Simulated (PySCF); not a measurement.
# BBrCl2 (bromodichloroborane): r2SCAN/cc-pVDZ

Aim: the vertical singlet–triplet gap of BBrCl2 (bromodichloroborane) at r2SCAN/cc-pVDZ, from 2 runs. Input form: a Python script.

The calculation is run with PySCF 2.14.0.

2 further runs of the same task are left out: 2 set aside as unsound or not needed.

## Step 1: Starting point

BBrCl2: 4 atoms, total charge 0, spin state singlet. SMILES: `ClB(Cl)Br`. The coordinates come from a PBE0-D4/def2-TZVP relaxation.

Bond lengths: Cl1–B2 1.735 Å, B2–Cl3 1.735 Å, B2–Br4 1.901 Å. Angles: Cl1–B2–Cl3 120.1°, Cl1–B2–Br4 119.9°, Cl3–B2–Br4 119.9°.

## Step 2: A single-point energy at r2SCAN/cc-pVDZ

The input, mol.xyz:

```xyz
4

Cl     0.582100     0.666000     1.510800
B      0.037200    -0.038100     0.022100
Cl     0.444300    -1.679200    -0.365600
Br    -1.008100     0.991100    -1.187600
```

The input, input.py:

```python
# ClB(Cl)Br
from pyscf import gto, dft

mol = gto.Mole()
mol.atom = 'mol.xyz'
mol.spin = 0
mol.max_memory = 1860
mol.verbose = 4
mol.basis = 'cc-pvdz'
mol.build()

ks = dft.RKS(mol, xc='r2scan')
ks.grids.level = 5
ks.conv_tol = 1e-10
ks.kernel()
if not ks.converged:
    ks = ks.newton().run(ks.mo_coeff, ks.mo_occ)

etot = ks.e_tot
print('E(%s) = %.9f' % ('R2SCAN', etot))
```

On the command line:

```bash
$ OMP_NUM_THREADS=1 python input.py
```

Output:

```text
PySCF version 2.14.0

[INPUT] num. atoms = 4
[INPUT] num. electrons = 74
[INPUT] charge = 0
[INPUT] spin (= nelec alpha-beta = 2S) = 0
[INPUT] symmetry False subgroup None
[INPUT] Mole.unit = angstrom
[INPUT] Symbol           X                Y                Z      unit          X                Y                Z       unit  Magmom
[INPUT]  1 Cl     0.582100000000   0.666000000000   1.510800000000 AA    1.100009577109   1.258557598960   2.854998228993 Bohr   0.0
[INPUT]  2 B      0.037200000000  -0.038100000000   0.022100000000 AA    0.070297811834  -0.071998565346   0.041762947353 Bohr   0.0
[INPUT]  3 Cl     0.444300000000  -1.679200000000  -0.365600000000 AA    0.839605317144  -3.173228108370  -0.690883871141 Bohr   0.0
[INPUT]  4 Br    -1.008100000000   0.991100000000  -1.187600000000 AA   -1.905032906174   1.872907562056  -2.244238745533 Bohr   0.0

nuclear repulsion = 351.409229285603
number of shells = 21
number of NR pGTOs = 185
number of NR cGTOs = 77
basis = cc-pvdz
ecp = {}

******** <class 'pyscf.dft.rks.RKS'> ********
method = RKS
initial guess = minao
damping factor = 0
level_shift factor = 0
DIIS = <class 'pyscf.scf.diis.CDIIS'>
diis_start_cycle = 1
diis_space = 8
diis_damp = 0
SCF conv_tol = 1e-10
SCF conv_tol_grad = None
SCF max_cycles = 50
direct_scf = True
direct_scf_tol = 1e-13
XC library pyscf.dft.libxc version 7.0.0
    S. Lehtola, C. Steigemann, M. J.T. Oliveira, and M. A.L. Marques.,  SoftwareX 7, 1–5 (2018)
XC functionals = r2scan
    J. W. Furness, A. D. Kaplan, J. Ning, J. P. Perdew, and J. Sun.,  J. Phys. Chem. Lett. 11, 8208-8215 (2020)
    J. W. Furness, A. D. Kaplan, J. Ning, J. P. Perdew, and J. Sun.,  J. Phys. Chem. Lett. 11, 9248-9248 (2020)
    J. W. Furness, A. D. Kaplan, J. Ning, J. P. Perdew, and J. Sun.,  J. Phys. Chem. Lett. 11, 8208-8215 (2020)
    J. W. Furness, A. D. Kaplan, J. Ning, J. P. Perdew, and J. Sun.,  J. Phys. Chem. Lett. 11, 9248-9248 (2020)
radial grids:
    Treutler-Ahlrichs [JCP 102, 346 (1995); DOI:10.1063/1.469408] (M4) radial grids

becke partition: Becke, JCP 88, 2547 (1988); DOI:10.1063/1.454033
pruning grids: <function nwchem_prune>
grids dens level: 5
symmetrized grids: False
atomic radii adjust function: <function treutler_atomic_radii_adjust>
small_rho_cutoff = 0
Set gradient conv threshold to 1e-05
Initial guess from minao.
tot grids = 173992
init E= -3518.82605355812
  HOMO = -0.312328666952765  LUMO = -0.094673316055683  gap/eV = 5.92270
cycle= 1 E= -3519.40240963378  delta_E= -0.576  |g|= 0.232  |ddm|= 1.93
  HOMO = -0.266936640080512  LUMO = -0.100701081251828  gap/eV = 4.52350
cycle= 2 E= -3519.37889957255  delta_E= 0.0235  |g|= 0.372  |ddm|=  0.5
  HOMO = -0.273098268780602  LUMO = -0.0767184652902062  gap/eV = 5.34377
cycle= 3 E= -3519.41688134861  delta_E= -0.038  |g|= 0.0563  |ddm|= 0.322
  HOMO = -0.278729148533719  LUMO = -0.0849655896070862  gap/eV = 5.27257
cycle= 4 E= -3519.41780134324  delta_E= -0.00092  |g|= 0.00801  |ddm|= 0.0549
  HOMO = -0.279515605374997  LUMO = -0.0843383706089083  gap/eV = 5.31104
cycle= 5 E= -3519.41781613977  delta_E= -1.48e-05  |g|= 0.0045  |ddm|= 0.0139
  HOMO = -0.279048783230512  LUMO = -0.0843351126905099  gap/eV = 5.29843
cycle= 6 E= -3519.41782349577  delta_E= -7.36e-06  |g|= 0.00019  |ddm|= 0.00549
  HOMO = -0.279023793051392  LUMO = -0.0843374832601707  gap/eV = 5.29768
cycle= 7 E= -3519.41782350731  delta_E= -1.15e-08  |g|= 2.09e-05  |ddm|= 0.000268
  HOMO = -0.279023233670429  LUMO = -0.0843354766522773  gap/eV = 5.29772
cycle= 8 E= -3519.41782350744  delta_E= -1.32e-10  |g|= 8.01e-06  |ddm|= 2.81e-05
  HOMO = -0.279023461615284  LUMO = -0.08433582251744  gap/eV = 5.29772
cycle= 9 E= -3519.41782350746  delta_E= -1.73e-11  |g|= 8.66e-07  |ddm|= 7.58e-06
  HOMO = -0.279023591862732  LUMO = -0.0843360575725747  gap/eV = 5.29772
Extra cycle  E= -3519.41782350746  delta_E= -3.64e-12  |g|= 8.33e-07  |ddm|= 1.79e-06
converged SCF energy = -3519.41782350746
E(R2SCAN) = -3519.417823507
```

Run time: 22 s. Hardware: 1 thread of Arm Neoverse V1, shared host; peak memory 0.41 GiB.

## Step 3: The triplet

mol.xyz is that of step 2.

The input, job.py:

```python
from pyscf import gto, dft

mol = gto.Mole()
mol.atom = 'mol.xyz'
mol.verbose = 4
mol.basis = 'cc-pvdz'
mol.max_memory = 1860
mol.spin = 2
mol.build()

mf = dft.UKS(mol, xc='r2scan')
mf.grids.level = 5
mf.conv_tol = 1e-10
mf.kernel()
if not mf.converged:
    mf = mf.newton().run(mf.mo_coeff, mf.mo_occ)

e_final = mf.e_tot
print(f'total energy: {e_final:.8f} hartree')
```

On the command line:

```bash
$ OMP_NUM_THREADS=1 python job.py
```

Output:

```text
PySCF version 2.14.0

[INPUT] num. atoms = 4
[INPUT] num. electrons = 74
[INPUT] charge = 0
[INPUT] spin (= nelec alpha-beta = 2S) = 2
[INPUT] symmetry False subgroup None
[INPUT] Mole.unit = angstrom
[INPUT] Symbol           X                Y                Z      unit          X                Y                Z       unit  Magmom
[INPUT]  1 Cl     0.582100000000   0.666000000000   1.510800000000 AA    1.100009577109   1.258557598960   2.854998228993 Bohr   0.0
[INPUT]  2 B      0.037200000000  -0.038100000000   0.022100000000 AA    0.070297811834  -0.071998565346   0.041762947353 Bohr   0.0
[INPUT]  3 Cl     0.444300000000  -1.679200000000  -0.365600000000 AA    0.839605317144  -3.173228108370  -0.690883871141 Bohr   0.0
[INPUT]  4 Br    -1.008100000000   0.991100000000  -1.187600000000 AA   -1.905032906174   1.872907562056  -2.244238745533 Bohr   0.0

nuclear repulsion = 351.409229285603
number of shells = 21
number of NR pGTOs = 185
number of NR cGTOs = 77
basis = cc-pvdz
ecp = {}

[... 37 lines left out ...]
[... the frontier-level lines of each cycle are left out ...]
[... 5 lines left out ...]
[... 5 lines left out ...]
[... 5 lines left out ...]
[... 5 lines left out ...]
[... 5 lines left out ...]
[... 5 lines left out ...]
[... 5 lines left out ...]
[... 5 lines left out ...]

cycle= 9 E= -3519.23361605101  delta_E= -2.09e-06  |g|= 0.000237  |ddm|= 0.00284


cycle= 10 E= -3519.23361609888  delta_E= -4.79e-08  |g|= 6.23e-05  |ddm|= 0.00045


cycle= 11 E= -3519.23361610206  delta_E= -3.18e-09  |g|= 1.21e-05  |ddm|= 0.000102


cycle= 12 E= -3519.23361610216  delta_E= -1.04e-10  |g|= 4.53e-06  |ddm|= 2.23e-05


cycle= 13 E= -3519.23361610217  delta_E= -3.64e-12  |g|= 1.48e-06  |ddm|= 4.99e-06


Extra cycle  E= -3519.23361610216  delta_E= 7.73e-12  |g|= 6.64e-06  |ddm|= 1.35e-05
converged SCF energy = -3519.23361610216  <S^2> = 2.007827  2S+1 = 3.0052135
total energy: -3519.23361610 hartree
```

Wall time 55 s (1 thread of Arm Neoverse V1, shared host); peak memory 0.45 GiB.

## Step 4: Outcome

At r2SCAN/cc-pVDZ:

```
                                        quantity           value
                           singlet: total energy  -3519.41782 Eh
                          singlet: dipole moment          0.02 D
                            singlet: HOMO energy        -7.59 eV
                            singlet: LUMO energy        -2.29 eV
                          singlet: HOMO–LUMO gap         5.30 eV
                           triplet: total energy  -3519.23362 Eh
                          triplet: dipole moment          0.95 D
     triplet: HOMO energy (highest over α and β)        -2.72 eV
                                   triplet: ⟨S²⟩           2.008
vertical energy of the triplet above the singlet        5.013 eV
```

At this shape the triplet lies 5.01 eV (484 kJ/mol) above the singlet. Mulliken charges (singlet) run from -0.05 on Br4 to +0.12 on B2.
